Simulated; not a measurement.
**C9H14O3S2: single points with varied inputs**

Aim: run C9H14O3S2 under a spread of inputs, and see what each costs and gives.

Program: an electronic-structure code, Gaussian basis. Level of theory: the settings change from run to run. These are calculated values, not measurements.

4 further runs of the same task are left out: 4 that didn't finish. Runs told in other sessions of the task aren't counted.

## 1. The geometry

The geometry comes from an earlier relaxation with PBE0-D4/def2-SVP; it is a stationary point, not always the lowest conformer.

28 atoms, charge 0, spin multiplicity 1.

Atoms are counted from 1 here; the program's logs count them from 0.

Bond lengths: C1–S2 1.785 Å, C1–H6 1.097 Å, C1–H7 1.097 Å, C1–H8 1.097 Å, S2–O3 1.491 Å, S2–O4 1.466 Å, S2–O5 1.507 Å, C9–S10 1.817 Å, C9–H18 1.098 Å, C9–H19 1.099 Å, C9–H20 1.098 Å, S10–C11 1.798 Å, S10–C12 1.778 Å, C11–H21 1.098 Å, C11–H22 1.113 Å, C11–H23 1.098 Å, C12–C13 1.392 Å, C12–C17 1.391 Å and more. Angles: S2–C1–H6 108.7°, S2–C1–H7 108.2°, S2–C1–H8 108.0°, H6–C1–H7 110.7°, H6–C1–H8 110.7°, H7–C1–H8 110.5°, C1–S2–O3 105.6°, C1–S2–O4 106.6°, C1–S2–O5 104.1°, O3–S2–O4 114.9°, O3–S2–O5 110.6°, O4–S2–O5 114.0°, S10–C9–H18 107.3°, S10–C9–H19 107.7°, S10–C9–H20 111.3°, H18–C9–H19 109.5°, H18–C9–H20 110.1°, H19–C9–H20 110.8° and more.

## 2. wB97X-V/6-31G*

Set apart from the defaults: atoms shaken by 0.08 Å.

The input, in.yaml:

```yaml
crystal:
  periodic: [false, false, false]
  atoms:
    - {symbol: C, position_ang: [-1.564463, 0.073428, -3.514745]}
    - {symbol: S, position_ang: [-0.829702, 0.286142, -2.081188]}
    - {symbol: O, position_ang: [0.829993, 0.214474, -2.169680]}
    - {symbol: O, position_ang: [-1.031975, 1.738437, -1.521299]}
    - {symbol: O, position_ang: [-1.369342, -0.824388, -1.106721]}
    - {symbol: H, position_ang: [-1.325459, -0.847106, -3.930152]}
    - {symbol: H, position_ang: [-2.500221, 0.168466, -3.536471]}
    - {symbol: H, position_ang: [-1.087921, 0.902916, -4.389307]}
    - {symbol: C, position_ang: [0.698615, -2.151647, 2.216635]}
    - {symbol: S, position_ang: [-0.287318, -1.611437, 0.971823]}
    - {symbol: C, position_ang: [1.129048, -2.209120, -0.315436]}
    - {symbol: C, position_ang: [0.081684, 0.024962, 1.114105]}
    - {symbol: C, position_ang: [-1.073913, 0.733523, 1.405648]}
    - {symbol: C, position_ang: [-1.092198, 2.122136, 1.566153]}
    - {symbol: C, position_ang: [0.174060, 2.807146, 1.371151]}
    - {symbol: C, position_ang: [1.276336, 2.169313, 1.023870]}
    - {symbol: C, position_ang: [1.047873, 0.643808, 0.851562]}
    - {symbol: H, position_ang: [-0.034480, -1.897853, 3.153841]}
    - {symbol: H, position_ang: [0.721543, -3.415391, 2.315824]}
    - {symbol: H, position_ang: [1.635892, -1.869222, 2.386489]}
    - {symbol: H, position_ang: [0.534454, -3.097357, -0.800609]}
    - {symbol: H, position_ang: [1.010977, -1.380572, -1.164061]}
    - {symbol: H, position_ang: [2.012249, -2.380477, 0.180775]}
    - {symbol: H, position_ang: [-2.050173, 0.314080, 1.694892]}
    - {symbol: H, position_ang: [-1.945490, 2.836465, 1.943261]}
    - {symbol: H, position_ang: [0.272064, 3.969989, 1.506179]}
    - {symbol: H, position_ang: [2.424754, 2.572549, 0.842454]}
    - {symbol: H, position_ang: [1.914236, 0.204768, 0.470559]}
basis:
  gaussian: {orbitals: "6-31G*"}
hamiltonian: {xc: {name: wB97X-V}}
output: {forces: true}
```

Launch:

```
dft run in.yaml --threads 4 --pin off --events-out ev --progress --plain --max-ram 6963MiB
```

The program printed:

```text
Functional definition: wB97X-V
  name "wB97X-V"
  cite "Mardirossian & Head-Gordon, Phys. Chem. Chem. Phys. 16, 9904 (2014) doi:10.1039/C3CP54374A"
  cite "Becke, J. Chem. Phys. 107, 8554 (1997) doi:10.1063/1.475007"
  cite "Vydrov & Van Voorhis, J. Chem. Phys. 133, 244103 (2010) doi:10.1063/1.3521275"
  parameter omega = 0.3/bohr
  parameter cx = 0.167
  parameter cx1 = 0.603
  parameter cx2 = 1.194
  parameter css0 = 0.556
  parameter css1 = -0.257
  parameter cos0 = 1.219
  parameter cos1 = -1.850
  parameter b = 6.0
  parameter c = 0.01
  exchange = spin_sum(e_x_unif_sr(omega)*poly(b97_u_x, 1 - cx, cx1, cx2)) + cx*exact_x_sr(omega) + exact_x_lr(omega)
  correlation = spin_sum(e_c_pw_same_spin*poly(b97_u_same, css0, css1))
      + integral(e_c_pw_opposite_spin*poly(b97_u_opposite, cos0, cos1)) + vv10(b, c)
2458 factors; integrals over basis functions are off by at most 1.4e-3 eV
623 factors; integrals over basis functions are off by at most 4.2e-6 eV
mean field evaluation 1: about -37336.8465 eV, gradient 9.0e1 eV
mean field evaluation 2: about -37332.2724 eV, gradient 1.1e2 eV
mean field evaluation 4: about -37352.6823 eV, gradient 5.2e0 eV
mean field evaluation 8: about -37353.4014 eV, gradient 1.3e0 eV
mean field evaluation 16: about -37353.4061 eV, gradient 2.4e-3 eV
mean field -37353.40607487 eV, -1372.7123542034 hartree, gradient 3.5e-5 eV, S^2 0.000000; 0 other end points of the search recorded, 0 dependent functions left out
the calculation of the forces begins
reference -37353.40607276 eV, -1372.7123541259 hartree; 62, 62 occupied and 184, 184 virtual orbitals, 2458 factors
Total energy: -37353.40607276 eV, -1372.7123541259 hartree
Atom 0 at    -1.564463     0.073428    -3.514745 Å, force     7.201831     2.464794    -6.827175 eV/Å
Atom 1 at    -0.829702     0.286142    -2.081188 Å, force     7.131778     4.168782     9.442239 eV/Å
Atom 2 at     0.829993     0.214474    -2.169680 Å, force    -5.233471    -1.257563    -0.732860 eV/Å
Atom 3 at    -1.031975     1.738437    -1.521299 Å, force    -0.887635    -3.925815    -2.095830 eV/Å
Atom 4 at    -1.369342    -0.824388    -1.106721 Å, force     0.523769     1.645419    -2.678414 eV/Å
Atom 5 at    -1.325459    -0.847106    -3.930152 Å, force     0.642739    -2.161661    -0.646610 eV/Å
Atom 6 at    -2.500221     0.168466    -3.536471 Å, force    -8.245468     1.102748     0.441609 eV/Å
Atom 7 at    -1.087921     0.902916    -4.389307 Å, force    -1.360504    -2.293983     2.927662 eV/Å
Atom 8 at     0.698615    -2.151647     2.216635 Å, force    -5.700226    -6.282251     6.320014 eV/Å
Atom 9 at    -0.287318    -1.611437     0.971823 Å, force     2.267136    -2.660701    -5.041363 eV/Å
Atom 10 at     1.129048    -2.209120    -0.315436 Å, force    -7.028680     1.028964    -3.920734 eV/Å
Atom 11 at     0.081684     0.024962     1.114105 Å, force   -13.375484    -4.920001     3.021167 eV/Å
Atom 12 at    -1.073913     0.733523     1.405648 Å, force    -4.100145     3.796523     2.466594 eV/Å
Atom 13 at    -1.092198     2.122136     1.566153 Å, force     0.783324     0.826261     0.471477 eV/Å
Atom 14 at     0.174060     2.807146     1.371151 Å, force    -1.573805     4.088815     0.840895 eV/Å
Atom 15 at     1.276336     2.169313     1.023870 Å, force     3.222677    -4.367526    -1.295514 eV/Å
Atom 16 at     1.047873     0.643808     0.851562 Å, force    15.167761    11.280388    -3.102964 eV/Å
Atom 17 at    -0.034480    -1.897853     3.153841 Å, force     2.401052    -0.503302    -1.376024 eV/Å
Atom 18 at     0.721543    -3.415391     2.315824 Å, force    -0.201994     3.480113    -0.699199 eV/Å
Atom 19 at     1.635892    -1.869222     2.386489 Å, force     4.172090     1.998263     0.301787 eV/Å
Atom 20 at     0.534454    -3.097357    -0.800609 Å, force     1.750763     1.106696     1.137037 eV/Å
Atom 21 at     1.010977    -1.380572    -1.164061 Å, force     1.071361    -1.052265     1.606730 eV/Å
Atom 22 at     2.012249    -2.380477     0.180775 Å, force     2.123028    -0.523341     1.248956 eV/Å
Atom 23 at    -2.050173     0.314080     1.694892 Å, force     0.507212    -0.658757    -0.513731 eV/Å
Atom 24 at    -1.945490     2.836465     1.943261 Å, force     1.305728    -2.159843    -0.981041 eV/Å
Atom 25 at     0.272064     3.969989     1.506179 Å, force    -0.617555    -2.234035    -0.140463 eV/Å
Atom 26 at     2.424754     2.572549     0.842454 Å, force    -3.547809    -0.923404     0.466655 eV/Å
Atom 27 at     1.914236     0.204768     0.470559 Å, force     1.600527    -1.063320    -0.640902 eV/Å
Dipole moment:     0.210053    -1.044289     0.946540 e Å
```

It took 35 s on 4 threads of Arm Neoverse V2, shared host; peak memory 1.5 GiB.

Largest force 19.156 eV/Å, dipole 6.84 D.

## 3. LC-wPBE/def2-SVP

This run has charge +1, multiplicity 2, coordinates scaled by 1.25, the search for lower states set to light.

The input, in.yaml:

```yaml
crystal:
  periodic: [false, false, false]
  atoms:
    - {symbol: C, position_ang: [-1.842727, 0.123545, -4.552309]}
    - {symbol: S, position_ang: [-0.958508, 0.391886, -2.521090]}
    - {symbol: O, position_ang: [0.881154, 0.198163, -2.746270]}
    - {symbol: O, position_ang: [-1.492814, 2.042199, -1.929624]}
    - {symbol: O, position_ang: [-1.659336, -1.042959, -1.522912]}
    - {symbol: H, position_ang: [-1.481296, -1.110100, -5.030259]}
    - {symbol: H, position_ang: [-3.206605, 0.218969, -4.441353]}
    - {symbol: H, position_ang: [-1.355179, 1.118698, -5.360988]}
    - {symbol: C, position_ang: [0.816682, -2.820976, 2.907972]}
    - {symbol: S, position_ang: [-0.208557, -2.072143, 1.024797]}
    - {symbol: C, position_ang: [1.314265, -2.693762, -0.506170]}
    - {symbol: C, position_ang: [0.041696, 0.115785, 1.325290]}
    - {symbol: C, position_ang: [-1.388504, 0.974080, 1.820952]}
    - {symbol: C, position_ang: [-1.286382, 2.689265, 2.075195]}
    - {symbol: C, position_ang: [0.216199, 3.523554, 1.799394]}
    - {symbol: C, position_ang: [1.625802, 2.648190, 1.271928]}
    - {symbol: C, position_ang: [1.549660, 0.928299, 1.027411]}
    - {symbol: H, position_ang: [0.038948, -2.442561, 3.973899]}
    - {symbol: H, position_ang: [0.866508, -4.192571, 2.839810]}
    - {symbol: H, position_ang: [2.077944, -2.293416, 3.033640]}
    - {symbol: H, position_ang: [0.855715, -3.877813, -1.025957]}
    - {symbol: H, position_ang: [1.318906, -1.712485, -1.491949]}
    - {symbol: H, position_ang: [2.539484, -2.855668, 0.089885]}
    - {symbol: H, position_ang: [-2.576648, 0.315394, 1.945617]}
    - {symbol: H, position_ang: [-2.401883, 3.383603, 2.443410]}
    - {symbol: H, position_ang: [0.281936, 4.876984, 1.966199]}
    - {symbol: H, position_ang: [2.791295, 3.310389, 1.015782]}
    - {symbol: H, position_ang: [2.642244, 0.255464, 0.567686]}
basis:
  gaussian: {orbitals: def2-SVP}
total_charge: 1
magnetization: {spin_polarized: true, initial_magnetization: 1}
hamiltonian: {xc: {name: LC-wPBE}}
scf: {lower_state_search: light}
output: {forces: true}
```

The command is unchanged.

The program printed:

```text
Functional definition: LC-wPBE
  name "LC-wPBE"
  cite "Vydrov & Scuseria, J. Chem. Phys. 125, 234109 (2006) doi:10.1063/1.2409292"
  cite "Heyd & Scuseria, J. Chem. Phys. 120, 7274 (2004) doi:10.1063/1.1668634"
  cite "Ernzerhof & Perdew, J. Chem. Phys. 109, 3313 (1998) doi:10.1063/1.476928"
  cite "Perdew, Burke & Ernzerhof, Phys. Rev. Lett. 77, 3865 (1996) doi:10.1103/PhysRevLett.77.3865"
  parent pbe
  parameter omega = 0.4/bohr
  exchange = pbe_x_sr(omega) + exact_x_lr(omega)
  correlation = pbe_c
3073 factors; their error is unknown
924 factors; integrals over basis functions are off by at most 3.5e-5 eV
mean field evaluation 1: about -37269.5302 eV, gradient 7.1e1 eV
mean field evaluation 2: about -37054.2471 eV, gradient 1.7e2 eV
mean field evaluation 4: about -37290.0042 eV, gradient 1.7e1 eV
mean field evaluation 8: about -37291.6356 eV, gradient 9.9e-1 eV
mean field evaluation 16: about -37291.7109 eV, gradient 3.8e-1 eV
mean field evaluation 32: about -37268.4542 eV, gradient 6.7e1 eV
mean field evaluation 64: about -37291.8554 eV, gradient 1.2e-1 eV
mean field evaluation 96: about -37291.8784 eV, gradient 2.1e-1 eV
mean field evaluation 128: about -37293.2115 eV, gradient 1.6e-1 eV
mean field -37293.22961986 eV, -1370.5009102708 hartree, gradient 6.9e-6 eV, S^2 2.193097; 8 other end points of the search recorded, 0 dependent functions left out
the calculation of the forces begins
reference -37293.22961987 eV, -1370.5009102712 hartree; 62, 61 occupied and 212, 213 virtual orbitals, 3073 factors
Total energy: -37293.22961987 eV, -1370.5009102712 hartree
Atom 0 at    -1.842727     0.123545    -4.552309 Å, force    -1.096089     0.232017    -2.023561 eV/Å
Atom 1 at    -0.958508     0.391886    -2.521090 Å, force     2.801421    -3.566303     0.418441 eV/Å
Atom 2 at     0.881154     0.198163    -2.746270 Å, force    -7.289111     0.949554     1.054870 eV/Å
Atom 3 at    -1.492814     2.042199    -1.929624 Å, force     1.132776    -3.870535    -1.311461 eV/Å
Atom 4 at    -1.659336    -1.042959    -1.522912 Å, force     2.291340     5.370201    -3.172395 eV/Å
Atom 5 at    -1.481296    -1.110100    -5.030259 Å, force    -0.996238     4.319914     2.191256 eV/Å
Atom 6 at    -3.206605     0.218969    -4.441353 Å, force     4.896347    -0.295937     0.006213 eV/Å
Atom 7 at    -1.355179     1.118698    -5.360988 Å, force    -1.513928    -3.428362     3.158111 eV/Å
Atom 8 at     0.816682    -2.820976     2.907972 Å, force     0.644999    -0.691107     1.681731 eV/Å
Atom 9 at    -0.208557    -2.072143     1.024797 Å, force     4.137516     1.602567     1.162624 eV/Å
Atom 10 at     1.314265    -2.693762    -0.506170 Å, force     0.999713    -0.339940    -1.485502 eV/Å
Atom 11 at     0.041696     0.115785     1.325290 Å, force     0.142649     3.421450     0.259110 eV/Å
Atom 12 at    -1.388504     0.974080     1.820952 Å, force     1.446221     0.780098    -0.524374 eV/Å
Atom 13 at    -1.286382     2.689265     2.075195 Å, force     1.746476    -0.980855    -0.861739 eV/Å
Atom 14 at     0.216199     3.523554     1.799394 Å, force    -0.136802    -1.974735    -0.416575 eV/Å
Atom 15 at     1.625802     2.648190     1.271928 Å, force    -1.906473    -0.923955     0.247911 eV/Å
Atom 16 at     1.549660     0.928299     1.027411 Å, force    -1.462567     0.918002     0.349348 eV/Å
Atom 17 at     0.038948    -2.442561     3.973899 Å, force     2.585495    -1.184063    -4.016795 eV/Å
Atom 18 at     0.866508    -4.192571     2.839810 Å, force    -0.302377     4.898031    -0.063488 eV/Å
Atom 19 at     2.077944    -2.293416     3.033640 Å, force    -4.563889    -1.700517    -0.757189 eV/Å
Atom 20 at     0.855715    -3.877813    -1.025957 Å, force     1.383758     4.195876     2.126178 eV/Å
Atom 21 at     1.318906    -1.712485    -1.491949 Å, force    -0.326828    -3.043895     3.581259 eV/Å
Atom 22 at     2.539484    -2.855668     0.089885 Å, force    -4.512800     0.646460    -1.847757 eV/Å
Atom 23 at    -2.576648     0.315394     1.945617 Å, force     4.426361     2.377831    -0.451984 eV/Å
Atom 24 at    -2.401883     3.383603     2.443410 Å, force     4.100862    -2.624082    -1.347602 eV/Å
Atom 25 at     0.281936     4.876984     1.966199 Å, force    -0.239192    -5.014791    -0.603138 eV/Å
Atom 26 at     2.791295     3.310389     1.015782 Å, force    -4.287378    -2.503161     0.945259 eV/Å
Atom 27 at     2.642244     0.255464     0.567686 Å, force    -4.102262     2.430240     1.701249 eV/Å
Dipole moment:     0.091873    -0.838496     0.005393 e Å
```

It took 3 min on 4 threads of Arm Neoverse V2, shared host; peak memory 2.5 GiB.

Largest force 7.426 eV/Å, ⟨S²⟩ 2.193. The spin excess of 1.44 shows a contaminated determinant.

(Part 1 of 2 ends here.)
